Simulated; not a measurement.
# Si2W: structure types compared, part 2 of 2

2 trial structures of Si2W are relaxed, then compared.

DFT PBE, scalar-relativistic, plane waves, PAW.

## 6. Quick check of gap, pressure and forces (candidate B)

Contents of input.yaml:

```yaml
crystal:
  lattice:
    - [4.6168523821, 0.0, 0.0]
    - [-2.3084261911, 3.9983114484, 0.0]
    - [0.0, 0.0, 6.653222]
  atoms:
    - { symbol: Si, position: [0.836374, 0.672748, 0.5] }
    - { symbol: Si, position: [0.163626, 0.836374, 0.83333333] }
    - { symbol: Si, position: [0.672748, 0.836374, 0.16666667] }
    - { symbol: Si, position: [0.163626, 0.327252, 0.5] }
    - { symbol: Si, position: [0.836374, 0.163626, 0.83333333] }
    - { symbol: Si, position: [0.327252, 0.163626, 0.16666667] }
    - { symbol: W, position: [0.0, 0.5, 0.16666667] }
    - { symbol: W, position: [0.5, 0.5, 0.83333333] }
    - { symbol: W, position: [0.5, 0.0, 0.5] }
basis:
  ecutwfc: 420
kpoints:
  mp_grid: { grid: [6, 6, 4] }
hamiltonian:
  xc: pbe
scf:
  occupations: { method: gaussian, width: 0.1 }
  lower_state_search: "off"
output:
  forces: true
  stress: true
  eigenvalues: true
```

The run is started by

```bash
dft run input.yaml --threads 1 --pin off --max-ram 2560MiB --backend cpu --events-out ev --progress --plain --runs-dir out
```

The log of the run (excerpt; [...] marks lines left out):

```text
Warning: RAYON_NUM_THREADS=1 ignored (pool sized by the plan → 1); use --threads N
[...]
Pseudopotentials: kind: paw
Pseudopotential: Si, paw, valence charge 4, recommended cutoff 420 eV (normal), Si.paw
Pseudopotential: W, paw, valence charge 14, recommended cutoff 420 eV (normal), W.paw
Functional definition: PBE
[...]
Crystal: 9 atoms, lattice volume = 122.816 Å³
Basis set: ecut = 420 eV, 2405 PW (Γ), exchange–correlation on 64×64×90 points (8 copies of the dense FFT grid, shifted against one another)
Bands: 42, of which v1, the nominal top of the filled ones, is band 33 counted from 1 (32 counted from 0)
Symmetry: 12 space group operations
Space group: P6222 (ITA 180), of the structure as read, at distance tolerance 5.0e-5 Å
k-points: 21 of 144 (time reversal used)
[...]
SCF converged after 6 iterations
Free energy (F): -34971.768857 eV
[...]
E sigma→0 (E₀):  -34971.767680 eV
Entropy (-TS):   -0.002354 eV (-0.262 meV/atom)
Fermi energy:    17.115783 eV
[...]
--- Forces (eV/Å), atoms counted from 1 ---
  atom   1  Si     0.00000000    -0.00491084     0.00000000
  atom   2  Si     0.00425291    -0.00245542    -0.00000000
  atom   3  Si    -0.00425291    -0.00245542    -0.00000000
  atom   4  Si    -0.00000000     0.00491084    -0.00000000
  atom   5  Si    -0.00425291     0.00245542     0.00000000
  atom   6  Si     0.00425291     0.00245542     0.00000000
  atom   7  W     -0.00000000     0.00000000    -0.00000000
  atom   8  W     -0.00000000     0.00000000     0.00000000
[...]
--- Stress (GPa, compression-positive) ---
       -0.446696       0.000000       0.000000
       -0.000000      -0.446696      -0.000000
        0.000000      -0.000000      -0.621678
  P = ⅓ Tr σ = -0.5050 GPa (-5.050 kbar)
--- Band table (eV; the first three rows and the last of 21) ---
[...]
```

It took 4 s on 1 thread of Intel Xeon 6975P-C (Granite Rapids), shared host; peak memory 0.4 GiB.

From the probe: pressure -0.5 GPa, largest force 0.00 eV/Å, gap on this mesh 0.02 eV. By this gap the next run takes a mesh of 12×12×6.

## 7. Full relaxation (candidate B)

Changes to input.yaml since step 6:

```diff
@@ -18,3 +18,3 @@
 kpoints:
-  mp_grid: { grid: [6, 6, 4] }
+  mp_grid: { grid: [12, 12, 6] }
 hamiltonian:
@@ -23,3 +23,2 @@
   occupations: { method: gaussian, width: 0.1 }
-  lower_state_search: "off"
 output:
@@ -28 +27,6 @@
   eigenvalues: true
+relax:
+  adjacent_minimum: "off"
+  f_tol: 0.01
+  max_steps: 80
+  cell: { stress_tol: 0.05 }
```

The run is started by

```bash
dft run input.yaml --threads 1 --pin off --max-ram 2560MiB --backend cpu --events-out ev --progress --plain --runs-dir out
```

The log of the run:

```text
Warning: RAYON_NUM_THREADS=1 ignored (pool sized by the plan → 1); use --threads N
[... 9 set-up lines as earlier in the session ...]
Crystal: 9 atoms, lattice volume = 122.816 Å³
Basis set: ecut = 420 eV, 2405 PW (Γ), exchange–correlation on 64×64×90 points (8 copies of the dense FFT grid, shifted against one another)
Bands: 42, of which v1, the nominal top of the filled ones, is band 33 counted from 1 (32 counted from 0)
[... 2 set-up lines as earlier in the session ...]
k-points: 76 of 864 (time reversal used)
[... 8 set-up lines as earlier in the session ...]
SCF iter   1: F=—  HF=-34971.783273 eV  |F-HF|=—  |Δ(HF+E_count)|=         —  Δρ=7.61e-3  dr2=7.19e-2  ethr=1.77e-3  ⟨swp⟩=6.9  Hψ=14532  notcnv=0
preconditioner: auto → Kerker (q_TF=auto, 2.460 Å⁻¹)  [metal: Δε(μ)=0.034 eV  Ē_g=7.468 eV  σ=0.100 eV  W_gap=0.19  n_scr=34 (ndim 8)  ℏωp=21.7 eV  f_vac=0.000  D(μ)=0.13/eV (n_scr^D=0)]
SCF iter   2: F=—  HF=-34971.773929 eV  |F-HF|=—  |Δ(HF+E_count)|=   9.34e-3  Δρ=3.92e-3  dr2=1.53e-2  ethr=1.09e-4  ⟨swp⟩=1.5  Hψ=3845  notcnv=0
SCF iter   3: F=—  HF=-34971.772201 eV  |F-HF|=—  |Δ(HF+E_count)|=   1.73e-3  Δρ=5.83e-4  dr2=2.90e-4  ethr=2.32e-5  ⟨swp⟩=2.0  Hψ=3952  notcnv=0
SCF iter   4: F=—  HF=-34971.772198 eV  |F-HF|=—  |Δ(HF+E_count)|=   3.03e-6  Δρ=7.82e-5  dr2=4.91e-6  ethr=4.39e-7  ⟨swp⟩=2.4  Hψ=4663  notcnv=0
SCF iter   5: F=—  HF=-34971.772206 eV  |F-HF|=—  |Δ(HF+E_count)|=   7.75e-6  Δρ=1.14e-5  dr2=1.64e-7  ethr=7.44e-9  ⟨swp⟩=2.2  Hψ=4687  notcnv=0
SCF iter   6: F=-34971.772206 eV  HF=-34971.772206 eV  |F-HF|=1.51e-9  |Δ(HF+E_count)|=   1.83e-8  Δρ=2.00e-6  dr2=4.80e-9  ethr=1.52e-10  ⟨swp⟩=10.1  Hψ=13542  notcnv=0
SCF 1 converged in 6 iterations: F = -34971.772206 eV  dr2 = 4.80e-9
relax step   1: F+E_penalty+E_count = -34971.77220579 eV  Δ(F+E_penalty+E_count) = +0.000e0 eV  max|allowed force component| = 5.963e-3 eV/Å  Δτ_max = 0.0000 Å  P = -0.505 GPa  Ω = 122.816 Å³  (6 SCF iters, dr2 threshold 1.00e-7 eV, accepted)
Crystal: 9 atoms, lattice volume = 122.413 Å³
[... 2 set-up lines as earlier in the session ...]
iter 1 solved again at ethr=8.28e-8 eV; its pass at ethr=3.10e-3 eV (dr2=5.47e-5 eV) is discarded
SCF iter   1: F=—  HF=-34971.772689 eV  |F-HF|=—  |Δ(HF+E_count)|=         —  Δρ=1.60e-4  dr2=3.94e-5  ethr=8.28e-8  ⟨swp⟩=3.2  Hψ=15690  notcnv=0
preconditioner: auto → Kerker (q_TF=auto, 2.461 Å⁻¹)  [metal: Δε(μ)=0.014 eV  Ē_g=7.506 eV  σ=0.100 eV  W_gap=0.08  n_scr=34 (ndim 8)  ℏωp=21.8 eV  f_vac=0.000  D(μ)=0.16/eV (n_scr^D=0)]
SCF iter   2: F=—  HF=-34971.772699 eV  |F-HF|=—  |Δ(HF+E_count)|=   1.01e-5  Δρ=9.69e-5  dr2=1.39e-5  ethr=5.97e-8  ⟨swp⟩=1.0  Hψ=3192  notcnv=0
iter 3 did not close the SCF: its close was put off for the readings that it lacked (scf_convergence_deferred on its scf_iter line)
SCF iter   3: F=-34971.772695 eV  HF=-34971.772695 eV  |F-HF|=6.70e-8  |Δ(HF+E_count)|=   4.60e-6  Δρ=1.33e-5  dr2=1.88e-7  ethr=2.11e-8  ⟨swp⟩=2.2  Hψ=4283  notcnv=0
iter 4 did not close the SCF: its close was put off for the readings that it lacked (scf_convergence_deferred on its scf_iter line)
SCF iter   4: F=-34971.772695 eV  HF=-34971.772695 eV  |F-HF|=1.50e-9  |Δ(HF+E_count)|=   4.88e-8  Δρ=1.76e-6  dr2=4.16e-9  ethr=2.84e-10  ⟨swp⟩=2.2  Hψ=5197  notcnv=0
iter 5 did not close the SCF: its close was put off for the readings that it lacked (scf_convergence_deferred on its scf_iter line)
SCF iter   5: F=-34971.772695 eV  HF=-34971.772695 eV  |F-HF|=1.09e-10  |Δ(HF+E_count)|=  2.55e-10  Δρ=4.98e-7  dr2=2.86e-10  ethr=6.30e-12  ⟨swp⟩=2.3  Hψ=5160  notcnv=0
SCF iter   6: F=-34971.772695 eV  HF=-34971.772695 eV  |F-HF|=7.28e-12  |Δ(HF+E_count)|=  6.55e-11  Δρ=8.70e-8  dr2=1.04e-11  ethr=1.00e-12  ⟨swp⟩=1.0  Hψ=6909  notcnv=0
SCF 2 converged in 6 iterations: F = -34971.772695 eV  dr2 = 1.04e-11
relax step   2: F+E_penalty+E_count = -34971.77269475 eV  Δ(F+E_penalty+E_count) = -4.890e-4 eV  max|allowed force component| = 6.363e-3 eV/Å  Δτ_max = 0.0006 Å  P = +0.226 GPa  Ω = 122.413 Å³  energy of the carried Pulay correction = +1.186e-4 eV  (6 SCF iters, dr2 threshold 9.00e-7 eV, accepted)
Crystal: 9 atoms, lattice volume = 122.538 Å³
iter 1 solved again at ethr=9.37e-9 eV; its pass at ethr=3.10e-3 eV (dr2=6.18e-6 eV) is discarded
SCF iter   1: F=—  HF=-34971.772737 eV  |F-HF|=—  |Δ(HF+E_count)|=         —  Δρ=5.00e-5  dr2=4.19e-6  ethr=9.37e-9  ⟨swp⟩=2.5  Hψ=14421  notcnv=0
preconditioner: auto → Kerker (q_TF=auto, 2.461 Å⁻¹)  [metal: Δε(μ)=0.014 eV  Ē_g=7.500 eV  σ=0.100 eV  W_gap=0.08  n_scr=34 (ndim 8)  ℏωp=21.7 eV  f_vac=0.000  D(μ)=0.16/eV (n_scr^D=0)]
SCF iter   2: F=—  HF=-34971.772753 eV  |F-HF|=—  |Δ(HF+E_count)|=   1.60e-5  Δρ=2.86e-5  dr2=1.24e-6  ethr=6.34e-9  ⟨swp⟩=2.3  Hψ=4749  notcnv=0
iter 3 did not close the SCF: its close was put off for the readings that it lacked (scf_convergence_deferred on its scf_iter line)
SCF iter   3: F=-34971.772753 eV  HF=-34971.772753 eV  |F-HF|=1.52e-8  |Δ(HF+E_count)|=   3.86e-7  Δρ=4.85e-6  dr2=3.26e-8  ethr=1.88e-9  ⟨swp⟩=2.3  Hψ=4519  notcnv=0
iter 4 did not close the SCF: its close was put off for the readings that it lacked (scf_convergence_deferred on its scf_iter line)
SCF iter   4: F=-34971.772753 eV  HF=-34971.772753 eV  |F-HF|=4.15e-10  |Δ(HF+E_count)|=   7.53e-9  Δρ=7.87e-7  dr2=7.70e-10  ethr=4.94e-11  ⟨swp⟩=2.0  Hψ=4703  notcnv=0
iter 5 did not close the SCF: its close was put off for the readings that it lacked (scf_convergence_deferred on its scf_iter line)
SCF iter   5: F=-34971.772753 eV  HF=-34971.772753 eV  |F-HF|=1.46e-11  |Δ(HF+E_count)|=  1.16e-10  Δρ=1.86e-7  dr2=3.46e-11  ethr=1.17e-12  ⟨swp⟩=2.0  Hψ=4286  notcnv=0
SCF iter   6: F=-34971.772753 eV  HF=-34971.772753 eV  |F-HF|=7.28e-12  |Δ(HF+E_count)|=  7.28e-12  Δρ=2.89e-8  dr2=9.06e-13  ethr=1.00e-12  ⟨swp⟩=1.0  Hψ=6688  notcnv=0
SCF 3 converged in 6 iterations: F = -34971.772753 eV  dr2 = 9.06e-13
relax step   3: F+E_penalty+E_count = -34971.77275251 eV  Δ(F+E_penalty+E_count) = -5.776e-5 eV  max|allowed force component| = 5.650e-4 eV/Å  Δτ_max = 0.0003 Å  P = +0.000 GPa  Ω = 122.538 Å³  energy of the carried Pulay correction = +8.172e-5 eV  (6 SCF iters, dr2 threshold 1.31e-7 eV, accepted)
[... 1 set-up line as earlier in the session ...]
iter 1 solved again at ethr=3.88e-7 eV; its pass at ethr=3.10e-3 eV (dr2=2.56e-4 eV) is discarded
SCF iter   1: F=—  HF=-34971.772649 eV  |F-HF|=—  |Δ(HF+E_count)|=         —  Δρ=5.50e-6  dr2=1.03e-8  ethr=3.88e-7  ⟨swp⟩=3.2  Hψ=22004  notcnv=0
eigensolver tolerance schedule: the retry pair's looser diagonalisation over-reported the residual by 24840.09 of it (diagonalisation noise at an unbounded share of the residual, at the tolerance the schedule requests for it); recorded, not acted on — ethr = c·dr2/N_el stays at c = 1.0e-1
SCF iter   2: F=—  HF=-34971.772666 eV  |F-HF|=—  |Δ(HF+E_count)|=   1.74e-5  Δρ=2.37e-6  dr2=2.49e-9  ethr=1.56e-11  ⟨swp⟩=4.0  Hψ=8082  notcnv=0
SCF iter   3: F=—  HF=-34971.772666 eV  |F-HF|=—  |Δ(HF+E_count)|=  4.37e-10  Δρ=1.39e-6  dr2=8.00e-10  ethr=3.78e-12  ⟨swp⟩=1.0  Hψ=3192  notcnv=0
iter 4 did not close the SCF: its close was put off for the readings that it lacked (scf_convergence_deferred on its scf_iter line)
SCF iter   4: F=-34971.772666 eV  HF=-34971.772666 eV  |F-HF|=7.28e-12  |Δ(HF+E_count)|=  2.62e-10  Δρ=1.09e-7  dr2=9.33e-12  ethr=1.21e-12  ⟨swp⟩=3.0  Hψ=5860  notcnv=0
iter 5 did not close the SCF: its close was put off for the readings that it lacked (scf_convergence_deferred on its scf_iter line)
SCF iter   5: F=-34971.772666 eV  HF=-34971.772666 eV  |F-HF|=7.28e-12  |Δ(HF+E_count)|=  1.46e-11  Δρ=3.21e-8  dr2=1.12e-12  ethr=1.00e-12  ⟨swp⟩=1.0  Hψ=3192  notcnv=0
iter 6 did not close the SCF: its close was put off for the readings that it lacked (scf_convergence_deferred on its scf_iter line)
SCF iter   6: F=-34971.772666 eV  HF=-34971.772666 eV  |F-HF|=1.46e-11  |Δ(HF+E_count)|=  2.18e-11  Δρ=1.36e-8  dr2=1.89e-13  ethr=1.00e-12  ⟨swp⟩=1.0  Hψ=3192  notcnv=0
iter 7 did not close the SCF: its close was put off for the readings that it lacked (scf_convergence_deferred on its scf_iter line)
SCF iter   7: F=-34971.772666 eV  HF=-34971.772666 eV  |F-HF|=0.00e0  |Δ(HF+E_count)|=    0.00e0  Δρ=4.71e-9  dr2=1.67e-14  ethr=1.00e-12  ⟨swp⟩=1.0  Hψ=3192  notcnv=0
SCF iter   8: F=-34971.772666 eV  HF=-34971.772666 eV  |F-HF|=7.28e-12  |Δ(HF+E_count)|=  1.46e-11  Δρ=5.08e-10  dr2=2.73e-16  ethr=1.00e-12  ⟨swp⟩=1.5  Hψ=6877  notcnv=0
SCF 4 converged in 8 iterations: F = -34971.772666 eV  dr2 = 2.73e-16
relax step   4: F+E_penalty+E_count = -34971.77266642 eV  Δ(F+E_penalty+E_count) = +8.609e-5 eV  max|allowed force component| = 5.691e-4 eV/Å  Δτ_max = 0.0000 Å  P = -0.000 GPa  Ω = 122.538 Å³  stress off target by 1.70e-2 GPa  SCF on the basis re-selected at this cell (its energy is not comparable with the rows above)  (8 SCF iters)
basis re-selected at this cell: Δ(F+E_penalty+E_count) = +8.609e-5 eV, ΔP = -0.001 GPa vs the last step (what re-selecting the basis moved, of the pressure what is left beyond the Pulay correction that the steps carried, after the strain that the cell walked since its last selection, with what the two solves' SCF thresholds leave and, on support functions, any second-order correction that the steps lacked; it is no measure of the basis error at this ecutwfc). This SCF's stress stands 1.70e-2 GPa from its target on what of the cell is left free (relax.cell.stress_tol is 5.00e-2 GPa) and its largest allowed force component is 5.69e-4 eV/Å (relax.f_tol is 1.00e-2 eV/Å): within both
SCF converged after 8 iterations
Free energy (F): -34971.772666 eV
Harris-Foulkes:  -34971.772666 eV  (|F-HF|=7.28e-12)
Internal energy: -34971.771850 eV  (E = F + TS)
E sigma→0 (E₀):  -34971.772258 eV
Entropy (-TS):   -0.000817 eV (-0.091 meV/atom)
Fermi energy:    17.162631 eV
--- Per-component energies (eV) ---
  E_band       = -247.962581
  E_kinetic    = 1623.167703
  E_local      = -2853.546394  (includes V_loc(G=0)·N_el)
  E_nonlocal   = 151.770998
  E_hartree    = 1118.703605
  E_xc         = -1144.912743
  E_vxc        = -1014.656919  (∫ρ·V_xc dr)
  E_paw        = -28765.126625  (= ΣΔE_a)
  E_vpaw       = -392.105029  (= ΣTr[D̂ρ^β])
  E_aug_tail   = -0.000150  (compensation charges beyond the density's cutoff)
  E_ewald      = -5101.828244
  E_smearing   = -0.000817  (= −TS)
  E_closure    = 0.000000  (closes the sum)
  Σ components = -34971.772666   (vs F -34971.772666, Δ=0.00e0)
--- Forces (eV/Å), atoms counted from 1 ---
  atom   1  Si    -0.00000000     0.00056911     0.00000000
  atom   2  Si    -0.00049287     0.00028456    -0.00000000
  atom   3  Si     0.00049287     0.00028456    -0.00000000
  atom   4  Si     0.00000000    -0.00056911    -0.00000000
  atom   5  Si     0.00049287    -0.00028456     0.00000000
  atom   6  Si    -0.00049287    -0.00028456     0.00000000
  atom   7  W     -0.00000000    -0.00000000     0.00000000
  atom   8  W      0.00000000     0.00000000    -0.00000000
  atom   9  W      0.00000000    -0.00000000    -0.00000000
  max |Σ_I F_I| component: 2.01e-16 eV/Å
--- Stress (GPa, compression-positive) ---
        0.007969       0.000000      -0.000000
        0.000000       0.007969      -0.000000
       -0.000000       0.000000      -0.016972
  P = ⅓ Tr σ = -0.0003 GPa (-0.003 kbar)
--- Band table (eV; the first three rows and the last of 76) ---
  k-point 0: bands = ["-57.1313", "-57.1193", "-57.1193", "-21.5358", "-21.5322", "-21.5322", "-21.5084", "-21.5084", "-21.4362", "-21.4049", "-21.4049", "-21.3904", "2.5345", "5.7584", "5.7584", "9.5348", "10.0753", "10.0753", "10.7586", "10.7586", "11.5714", "11.9283", "11.9283", "12.2011", "13.1210", "13.1210", "13.6319", "13.6319", "13.7611", "13.7611", "14.1024", "14.5531", "16.2058", "19.3548", "19.3548", "19.4190", "19.4571", "19.7375", "19.8244", "19.8244", "20.0083", "20.0083"]
  k-point 1: bands = ["-57.1308", "-57.1219", "-57.1172", "-21.5556", "-21.5325", "-21.5135", "-21.5040", "-21.5029", "-21.4373", "-21.4224", "-21.3965", "-21.3890", "2.6401", "4.9077", "6.5983", "9.6199", "9.9866", "10.3827", "10.4960", "11.0715", "11.1240", "11.5796", "11.7280", "11.9298", "13.3879", "13.4511", "13.4848", "13.8557", "13.8895", "13.9283", "14.1154", "14.6015", "16.5031", "18.5650", "19.2742", "19.5945", "19.6731", "19.7028", "19.8427", "19.8464", "19.8713", "20.1055"]
  k-point 2: bands = ["-57.1294", "-57.1247", "-57.1159", "-21.5706", "-21.5234", "-21.5173", "-21.5043", "-21.4707", "-21.4398", "-21.4359", "-21.4137", "-21.3781", "2.9518", "4.1200", "7.3320", "9.8627", "10.0260", "10.1219", "10.3252", "11.1323", "11.1895", "11.3614", "11.3712", "11.5876", "13.2884", "13.3472", "13.4035", "13.6076", "14.1307", "14.4124", "14.5793", "15.2050", "16.8891", "18.4795", "19.0788", "19.4666", "19.5304", "19.5349", "19.6609", "19.8637", "19.9855", "19.9948"]
  k-point 75: bands = ["-57.1272", "-57.1213", "-57.1213", "-21.5680", "-21.5546", "-21.5546", "-21.4832", "-21.4832", "-21.4574", "-21.4021", "-21.4021", "-21.3726", "5.8129", "5.8129", "6.0889", "6.9212", "6.9212", "7.9055", "10.8023", "10.9650", "10.9650", "11.5752", "12.8974", "12.8974", "13.5107", "13.5107", "13.6242", "13.6799", "15.1955", "15.1955", "15.5679", "15.5679", "16.5142", "17.6817", "17.6817", "17.9369", "18.8319", "18.8319", "19.3546", "19.3546", "19.4153", "20.3088"]
--- Relaxed structure (3 steps of the walk, 3 accepted, 1 SCFs on fresh bases) ---
  F+E_penalty+E_count = -34971.77266642 eV   max|allowed force component| = 5.691e-4 eV/Å   (the final SCF, on the basis selected at the relaxed cell)
  cell:  # Å, volume = 122.5376 Å³
    - [4.6139992480467455, 2.8849708922621214e-11, -4.572058583326515e-20]
    - [-2.3069996240483572, 3.9958405618363537, 1.2250794052491678e-20]
    - [-6.588670859359489e-20, -1.7654290358391463e-20, 6.6463548310407425]
  atoms:
    - { symbol: Si, position: [0.8363400864178782, 0.6726801728357563, 0.5000000000000001] }
    - { symbol: Si, position: [0.16365991358212173, 0.8363400864178782, 0.8333333333333334] }
    - { symbol: Si, position: [0.6726801728357564, 0.8363400864178783, 0.1666666666666667] }
    - { symbol: Si, position: [0.16365991358212184, 0.3273198271642437, 0.5000000000000001] }
    - { symbol: Si, position: [0.836340086417878, 0.16365991358212184, 0.8333333333333334] }
    - { symbol: Si, position: [0.3273198271642436, 0.16365991358212184, 0.1666666666666667] }
    - { symbol: W, position: [2.748137201382056e-21, 0.5000000000000001, 0.1666666666666667] }
    - { symbol: W, position: [0.5000000000000001, 0.5000000000000001, 0.8333333333333334] }
    - { symbol: W, position: [0.5, 2.6627441952950817e-28, 0.5000000000000001] }
```

Run time: 69 s. Hardware: 1 thread of Intel Xeon 6975P-C (Granite Rapids), shared host; peak memory 0.59 GiB.

Step by step:

| step | energy from step 1 (eV/cell) | largest force component (eV/Å) | pressure (GPa) | volume (Å³) |
| --- | --- | --- | --- | --- |
| 1 | 0.0000 | 0.0060 | -0.51 | 122.82 |
| 2 | -0.0005 | 0.0064 | 0.23 | 122.41 |
| 3 | -0.0005 | 0.0006 | 0.00 | 122.54 |
| 4 | -0.0005 | 0.0006 | 0.00 | 122.54 |

Step 1 is the start. Step 4 repeats the geometry before it on a plane-wave basis chosen anew for that cell, so its energy need not be comparable with the rows above.

|  | before | after | change |
| --- | --- | --- | --- |
| a (Å) | 4.617 | 4.614 | -0.1 % |
| b (Å) | 4.617 | 4.614 | -0.1 % |
| c (Å) | 6.653 | 6.646 | -0.1 % |
| volume (Å³/atom) | 13.65 | 13.62 | -0.2 % |
| shortest distance (Å) | 2.575 | 2.573 | -0.1 % |
| space group (0.01 Å) | P6_222 | P6_222 | same |

Forces and stress were held to the start's 12 operations: a distortion of lower symmetry was not tested.

## 8. Results

The summary covers parts 1 to 2.

Formation energies count from the elements, computed with the same settings in runs not shown here.

```
candidate                                                              start  space group at the end  atoms  volume (Å³/atom)  energy above the lowest (meV/atom)  gap on the mesh (eV)  formation energy (eV/atom)
        A              structure reported for this formula (I4/mmm, No. 139)                  I4/mmm      3             13.67                                 0.0                  0.00                      -0.339
        B  structure listed in a database for this formula (P6_222, No. 180)                  P6_222      9             13.62                                67.8                  0.01                      -0.271
```

What this shows: A (I4/mmm) is lowest, 68 meV/atom under B. The ranking holds among these candidates alone. With -0.34 eV/atom the lowest lies under the elements, which doesn't yet make it stable against other compounds of them. These runs have no spin-orbit coupling; with W it would split and shift bands.
